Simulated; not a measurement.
# Si(111) (Fd-3m bulk, slab 7 Å thick) with one adsorbed Al per surface cell: simulated STM, part 3 of 4

Aim: relax Si(111) (Fd-3m bulk, slab 7 Å thick) with one adsorbed Al per surface cell, then simulate its STM images at several biases, and see how charge moves on adsorption.

DFT PBE, scalar-relativistic, plane waves, PAW. The steps go on from the part before.

### Step 6. Slab and adsorbate together, for the difference

Input file input.yaml:

```yaml
crystal:
  lattice:
    - [3.8402545, 0.0, 0.0]
    - [-1.92012725, 3.32575796, 0.0]
    - [0.0, 0.0, 24.754997865]
  atoms:
    - { symbol: Si, position: [0.333333333, 0.6666666661, 0.3433650064], spin: -0.2 }
    - { symbol: Si, position: [0.0, 0.0, 0.375030883] }
    - { symbol: Si, position: [0.0, 0.0, 0.4700285026] }
    - { symbol: Si, position: [0.666666667, 0.333333333, 0.5015444109] }
    - { symbol: Si, position: [0.666666667, 0.333333333, 0.5978770524] }
    - { symbol: Si, position: [0.333333333, 0.6666666661, 0.6362256839] }
    - { symbol: Al, position: [0.0, 0.0, 0.7022142021] }
basis:
  ecutwfc: 420.0
  fft_grid_basis: typed
kpoints:
  mp_grid: { grid: [9, 9, 1] }
hamiltonian:
  xc: pbe
scf:
  occupations: { method: gaussian, width: 0.1 }
output:
  forces: true
  eigenvalues: true
  populations: true
  write_density: true
  volumetric_format: npy
  bader: true
efield:
  axis: 3
  dipole_correction: true
  ramp_width: 0.04
magnetization:
  spin_polarized: true
checkpoint:
  read: start.run
  write: ck
  compress: false
  write_wavefunctions: false
  write_every: 100000
```

On the command line:

```
$ dft run input.yaml --threads 1 --pin off --max-ram 2211MiB --backend cpu --events-out ev --progress --plain --runs-dir out
```

Output:

```text
Warning: checkpoint.read: spin seed differs: saved 0ffa9b8a1c2d…, current 63eec4481da9…; the loaded state replaces the seed-built initial guess (but the starting_ns of a DFT+U solve that opens without the state's occupation matrices), so the run may converge into the producing seed's basin, or, where the symmetry group that follows from this deck's starting moments and starting_ns does not hold the saved magnetisation, lose that magnetisation at its first build. Where atoms have moved since the state was saved, this difference can also decide whether moments are moved with them. A self-consistent run of this deck without the state starts from its starting moments and, under a DFT+U term, its starting_ns
Warning: RAYON_NUM_THREADS=1 ignored (pool sized by the plan → 1); use --threads N
Engine: dft, x86_64-unknown-linux-gnu
Pseudopotentials: kind: paw
Pseudopotential: Si, paw, valence charge 4, recommended cutoff 420 eV (normal), Si.paw
Pseudopotential: Al, paw, valence charge 3, recommended cutoff 420 eV (normal), Al.paw
Functional definition: PBE
  parameter kappa = 0.804
  parameter beta = 0.06672455060314922
  exchange = pbe_x(kappa = kappa, mu = beta*pi^2/3)
  correlation = pbe_c(beta = beta)
Crystal: 7 atoms, lattice volume = 316.165 Å³
Basis set: ecut = 420 eV, 6155 PW (Γ), exchange–correlation on 54×54×360 points (8 copies of the dense FFT grid, shifted against one another)
Bands: 21, of which v1, the nominal top of the filled ones, is band 14 counted from 1 (13 counted from 0)
Symmetry: 6 space group operations
k-points: 12 of 81 (time reversal used)
Non-local potential: Si, projectors of the file, l = 0: 2, l = 1: 2, l = 2: 2
Non-local potential: Al, projectors of the file, l = 0: 2, l = 1: 2, l = 2: 1
PAW form: soft (Blöchl's): semilocal exchange-correlation on the pseudo side does not see the compensation charge
PAW one-centre angular grid: Si, 110 points (default); XC on 64 Gauss nodes
PAW one-centre angular grid: Al, 110 points (default); XC on 64 Gauss nodes
Initial density: read from a saved state, or passed on in memory by an earlier SCF of this step, an earlier step, the calling program or the single point that the run made first
Starting moments: Σ|m| = 0.2 μB on 1 of 7 sites; this step starts from the density that it was given
Initial wavefunctions: pseudopotential atomic-orbital guess
Functional: x = pbe(κ = 0.804, μ = 0.2195149727645171), c = pbe(β = 0.06672455060314922)
iter 1 solved again at ethr=4.61e-6 eV; its pass at ethr=3.10e-3 eV (dr2=1.24e-3 eV) is discarded
SCF iter   1: F=—  HF=-4349.601341 eV  |F-HF|=—  |Δ(HF+E_count)|=         —  Δρ=1.93e-6 (↑1.93e-6 ↓1.61e-6)  dr2=4.01e-8  dr2_m=4.52e-10  M=-0.705 μB ∫|m|=0.780 μB  β_m=1.20  ethr=4.61e-6  p=0.047 e·Å  D=2.69e-2 V/Å  ΔV_dip=-0.67 eV  dr2_dipole=3.61e-11  V_vac-E_F(+/−)=4.03/4.69 eV  ⟨swp⟩=2.8  Hψ=4912  notcnv=0
efield: sawtooth ramp at fractional position 0.9800 (handed on by an earlier solve), width 0.0400; the density the first Hamiltonian is built on has a dipole p = 0.047 e·Å; the dipole correction subtracts the counter field D = 2.69e-2 V/Å, which shifts the + side's vacuum level by -0.67 eV against the − side's; the planar-averaged density in the ramp window peaks in size at 9.7e-7 e/Å³
eigensolver tolerance schedule: the retry pair's looser diagonalisation over-reported the residual by 30979.03 of it (diagonalisation noise at an unbounded share of the residual, at the tolerance the schedule requests for it); recorded, not acted on — ethr = c·dr2/N_el stays at c = 1.0e-1
preconditioner: auto → LDOS  [metal: Δε(μ)=0.017 eV  Ē_g=7.201 eV  σ=0.100 eV  W_gap=0.10  n_scr=14 (ndim 8)  ℏωp=10.9 eV  f_vac=0.465  D(μ)=2.58/eV (n_scr^D=8)]
spin=Collinear: LDOS preconditioning applied to the charge; magnetization (m = ρ↑ − ρ↓) channel mixes plain (no charge-response kernel on spin).
SCF iter   2: F=—  HF=-4349.601351 eV  |F-HF|=—  |Δ(HF+E_count)|=   9.49e-6  Δρ=7.92e-7 (↑7.92e-7 ↓5.93e-7)  dr2=7.30e-9  dr2_m=2.85e-10  M=-0.705 μB ∫|m|=0.780 μB  β_m=0.26  ethr=1.49e-10  p=0.047 e·Å  D=2.69e-2 V/Å  ΔV_dip=-0.67 eV  dr2_dipole=5.81e-10  V_vac-E_F(+/−)=4.03/4.69 eV  ⟨swp⟩=13.8  Hψ=3472  notcnv=0
density mixer auto → msr1: a metal under ldos (density of states about μ 0.68 of a free-electron gas's, 14 screened modes)
SCF iter   3: F=-4349.601351 eV  HF=-4349.601351 eV  |F-HF|=2.04e-9  |Δ(HF+E_count)|=  1.57e-10  Δρ=5.60e-7 (↑5.60e-7 ↓4.47e-7)  dr2=3.69e-9  dr2_m=1.26e-10  M=-0.705 μB ∫|m|=0.780 μB  ethr=2.70e-11  p=0.047 e·Å  D=2.69e-2 V/Å  ΔV_dip=-0.67 eV  dr2_dipole=3.16e-10  V_vac-E_F(+/−)=4.03/4.69 eV  ⟨swp⟩=1.6  Hψ=1151  notcnv=0
SCF 1 converged in 3 iterations: F = -4349.601351 eV  dr2 = 3.69e-9
SCF converged after 3 iterations
Magnetization: -0.7053 μB (13.1474 up, 13.8526 down)
Absolute magnetization: 0.7824 μB (∫|ρ↑−ρ↓|, with the PAW one-centre terms)
Spin contamination: 0.0513 ħ² per cell (⟨S²⟩ above its minimum at these occupations)
Per-site moments (μB) at R_I (Å): [(-0.1808000312078944, 0.9700622320909005), (-0.02161070912395131, 0.9700621715309593), (-0.0375119091472387, 0.9695528431635796), (-0.010823487635313041, 0.9695528431635796), (-0.004175636027815655, 0.9836946630482034), (-0.0012330492035065891, 0.9948915578071934), (0.0007388752414894395, 1.1360105359310344)]
Free energy (F): -4349.601351 eV
Harris-Foulkes:  -4349.601351 eV  (|F-HF|=2.04e-9)
Internal energy: -4349.588441 eV  (E = F + TS)
E sigma→0 (E₀):  -4349.594896 eV
Entropy (-TS):   -0.012910 eV (-1.844 meV/atom)
Fermi energy:    0.460347 eV
Dipole field:    D = 0.026872 V/Å  (p = 0.046951 e·Å, saw-weighted, corrected)
Work function:   Φ+ = 4.0258 eV   Φ− = 4.6911 eV
Levels:          The Fermi level and band energies are counted from a zero that moves with the ramp; work functions are not
--- Per-component energies (eV) ---
  E_band       = -122.024892
  E_kinetic    = 257.029031
  E_local      = -7158.260341  (includes V_loc(G=0)·N_el)
  E_nonlocal   = 166.847857
  E_hartree    = 3466.988351
  E_xc         = -366.748615
  E_vxc        = -303.749943  (∫ρ·V_xc dr)
  E_paw        = -3543.052567  (= ΣΔE_a)
  E_vpaw       = -17.666884  (= ΣTr[D̂ρ^β])
  E_aug_tail   = 0.000037  (compensation charges beyond the density's cutoff)
  E_efield     = 0.000631  (sawtooth field / dipole correction)
  E_vefield    = -0.200249  (∫n·V_field dr)
  E_ewald      = 2827.607177
  E_smearing   = -0.012910  (= −TS)
  E_closure    = 0.000000  (closes the sum)
  Σ components = -4349.601351   (vs F -4349.601351, Δ=0.00e0)
--- Forces (eV/Å), atoms counted from 1 ---
  atom   1  Si     0.00000000     0.00000000     0.37216392
  atom   2  Si     0.00000000    -0.00000000    -0.70990083
  atom   3  Si     0.00000000     0.00000000     0.31077310
  atom   4  Si     0.00000000    -0.00000000     0.00883099
  atom   5  Si     0.00000000     0.00000000    -0.00736913
  atom   6  Si     0.00000000    -0.00000000     0.01731689
  atom   7  Al     0.00000000    -0.00000000     0.00820147
  max |Σ_I F_I| component: 1.64e-5 eV/Å
--- Band table (eV; the first three rows and the last of 24) ---
  k-point 0 ↑: bands = ["-11.5487", "-10.8917", "-9.8207", "-6.6640", "-4.7403", "-2.6612", "-0.8060", "-0.8060", "-0.3859", "-0.3859", "-0.1685", "0.1676", "0.1676", "1.1724", "1.9770", "2.1012", "2.1012", "2.5692", "3.2754", "3.3941", "3.3941"]
  k-point 1 ↑: bands = ["-11.4026", "-10.7457", "-9.6764", "-6.5554", "-4.6621", "-2.6908", "-1.8303", "-1.4409", "-1.1495", "-0.8332", "-0.6894", "-0.0457", "0.0015", "1.0672", "1.6021", "2.5198", "2.6292", "3.2525", "3.3909", "3.7976", "3.8332"]
  k-point 2 ↑: bands = ["-10.9708", "-10.3145", "-9.2519", "-6.3084", "-4.5983", "-3.7411", "-2.9949", "-2.7647", "-1.8570", "-1.7431", "-1.2476", "-0.5095", "0.0069", "0.5359", "1.0815", "2.3433", "2.6935", "2.9976", "3.0079", "4.3774", "4.5677"]
  k-point 11 ↓: bands = ["-8.5461", "-8.4340", "-7.6932", "-7.0764", "-6.8351", "-6.4244", "-5.3324", "-4.0232", "-3.7586", "-2.7901", "-2.4481", "-2.0588", "-1.3889", "-0.2367", "0.4570", "2.0647", "2.8117", "3.0381", "3.8496", "4.5687", "4.9392"]
--- Löwdin populations: 7 sites ---
  site symbol       q [e]    m [muB]
     0     Si      3.9612    -0.5912
     1     Si      3.9635     0.0009
     2     Si      3.9420    -0.0789
     3     Si      3.9622    -0.0229
     4     Si      3.8862    -0.0087
     5     Si      4.1829    -0.0033
     6     Al      2.8035     0.0086
  spilling = 0.011056 (of n_electrons = 27.000000)
--- Bader charges: 7 sites ---
  site symbol  charge [e]  shift [e]    m [muB]
     0     Si     -0.0106     0.0001    -0.5056
     1     Si      0.0199     0.0030    -0.0852
     2     Si      0.0169     0.0001    -0.0808
     3     Si     -0.0005     0.0013    -0.0277
     4     Si     -0.0258     0.0044    -0.0099
     5     Si     -0.6112     0.0102    -0.0056
     6     Al      0.6114     0.0078     0.0095
  estimated error of the sums over rays = 5.6e-4 e
```

Run time: 65 s. Hardware: 1 thread of Intel Xeon 6975P-C (Granite Rapids), shared host; peak memory 0.55 GiB.

Read from this run: work function 4.03 eV (top face), 4.69 eV (bottom face); dipole along +c 0.047 e·Å per cell.

[end of part 3 of 4]
